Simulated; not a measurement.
# Ni⁺ in [Ar] 3d9: an all-electron calculation

Aim: the levels, the sizes of the orbitals and the parts of the energy of the nickel ion Ni+.

Method: non-relativistic Kohn-Sham, PBE, spin-polarised, spherical densities, point nucleus; open shells are filled with parallel spins first. Code: a radial shooting solver on a logarithmic mesh, Libxc functionals.

**What was measured.**

NIST reports: ionisation energy of Ni⁺ 18.1688 eV.

How close the calculation comes is told below.

### Step 1. Starting point

* element: nickel (Z = 28)
* charge: +1
* electrons: 27
* configuration: [Ar] 3d9

The outer shells:

Ni⁺
```
[Ar] core
3d [↑↓][↑↓][↑↓][↑↓][↑ ]
```

In the logs a row gives level, spin channel, occupation and eigenvalue; Etot, Ekin, Encl (electron-nucleus), Eh (Hartree) and Exc are energies, all in hartree; err is the last residual, it the number of iterations.

### Step 2. The run

The run's settings:

```text
Z 28
configuration [Ar] 3d9
relativity non-relativistic
functional pbe,pbe
spin polarised
nucleus point
```

The run is started by

```sh
python run_ks.py task.json out
```

The same process makes all the runs of this session.

The log of the run:

```text
1s      1   1.0000        -298.59691136
2s      1   1.0000         -35.47384997
2p      1   3.0000         -30.97929424
3s      1   1.0000          -4.10101607
3p      1   3.0000          -2.73391154
3d      1   5.0000          -0.49565269
1s      2   1.0000        -298.59697407
2s      2   1.0000         -35.45416432
2p      2   3.0000         -30.96475189
3s      2   1.0000          -4.06186508
3p      2   3.0000          -2.69538666
3d      2   4.0000          -0.46160780
Etot -1507.782586920391
Ekin 1506.6667967753542
Encl -3595.5047354793496
Eh 643.8264723807233
Exc -62.77112059711883
err 3.02583781878182e-09
it 17
```

Residual by iteration: 4.4e+00, 1.9e+00, 7.4e-01, 1.2e+00, 4.8e-01, 3.0e-02, 5.9e-02, 4.2e-03, 1.8e-03, 1.1e-04, 6.6e-05, 2.4e-06, 1.6e-07, 1.4e-07, 1.3e-08, 3.0e-09, 3.0e-09.

### Step 3. Shells

From the orbitals of this run (lengths in bohr):

```
  level  occupation  energy (eV)      <r>  outermost maximum (interpolated)  90 % within  nodes
1s down           1      -8125.2  0.05483                            0.0361       0.0977      0
  1s up           1      -8125.2  0.05483                            0.0361       0.0977      0
  2s up           1      -965.29   0.2483                             0.208        0.384      1
2s down           1      -964.76   0.2482                             0.208        0.384      1
  2p up           3      -842.99   0.2166                             0.166        0.354      0
2p down           3      -842.59   0.2166                             0.166        0.354      0
  3s up           1      -111.59   0.7535                             0.649         1.13      2
3s down           1      -110.53   0.7542                             0.649         1.13      2
  3p up           3      -74.394   0.7891                             0.652         1.22      1
3p down           3      -73.345   0.7904                             0.652         1.22      1
  3d up           5      -13.487    1.057                             0.636         1.90      0
3d down           4      -12.561    1.078                             0.639         1.95      0
```

The radial density on a logarithmic grid:

```
r (bohr)  4πr²ρ (e/bohr)
 0.00229          0.8663
 0.00331           1.708
 0.00482           3.329
 0.00696           6.165
  0.0101           10.82
  0.0147           17.78
  0.0212           25.87
  0.0306           32.33
  0.0446           33.17
  0.0644           28.58
  0.0930           27.16
   0.135           34.73
   0.196           37.17
   0.283           24.10
   0.412           16.13
   0.595           20.36
   0.860           16.21
    1.25           6.722
    1.81           1.989
    2.61          0.4836
    3.81         0.06996
```

Electron localisation function: r (bohr), ELF and a bar.

```
  0.00179  1.00 ##############################
  0.00258  1.00 ##############################
  0.00376  1.00 ##############################
  0.00543  1.00 ##############################
  0.00785  1.00 ##############################
   0.0114  1.00 ##############################
   0.0165  1.00 ##############################
   0.0239  0.99 ##############################
   0.0348  0.97 #############################
   0.0502  0.79 ########################
   0.0726  0.35 ###########
    0.106  0.36 ###########
    0.153  0.73 ######################
    0.221  0.79 ########################
    0.321  0.30 #########
    0.464  0.35 ##########
    0.671  0.76 #######################
    0.977  0.69 #####################
     1.41  0.33 ##########
     2.04  0.10 ###
     2.97  0.02 #
     4.29  0.00
```

Slater integrals of the outer shells (eV):

```
integral  shells   value
      F0  3d, 3d  24.455
      F2  3d, 3d  10.873
      F4  3d, 3d   6.686
      F0  3d, 3p  27.370
      F2  3d, 3p  12.575
      G1  3d, 3p  15.554
      G3  3d, 3p   9.343
      F0  3d, 3s  27.881
      G2  3d, 3s  11.672
      F0  3p, 3p  31.211
```

X-ray form factor f at sin θ/λ (1/Å): 0.05: 26.63, 0.15: 24.14, 0.25: 20.60, 0.4: 15.56, 0.6: 10.85, 1: 6.91, 1.5: 5.07.

### Step 4. What came out

| quantity | value |
| --- | --- |
| total energy | -1507.78259 hartree |
| exchange-correlation share of it | 4.16 % |
| −T/E | 0.9993 |
| highest occupied level | 3d down, -12.561 eV |
| most extended occupied level | 3d down, <r> = 1.08 bohr |
| radius at density 0.001 e/bohr³ | 3.37 bohr |
| maxima of the radial density | 3 |
| ionisation energy, NIST | 18.169 (exp.) eV |

What this shows: The radial density shows 3 maxima for 3 occupied principal shells. −T/E = 0.9993, near the virial value of 1. The top level binds by 12.561 eV, 69 % of the NIST ionisation energy of 18.169 eV; the potential of a semilocal functional falls off too fast, so its top eigenvalue is too shallow. Open shells are spherical and high-spin; term and fine-structure splittings are not resolved.

Cost: the run behind this took 0.13 s (wall time) on one thread (processor not recorded).
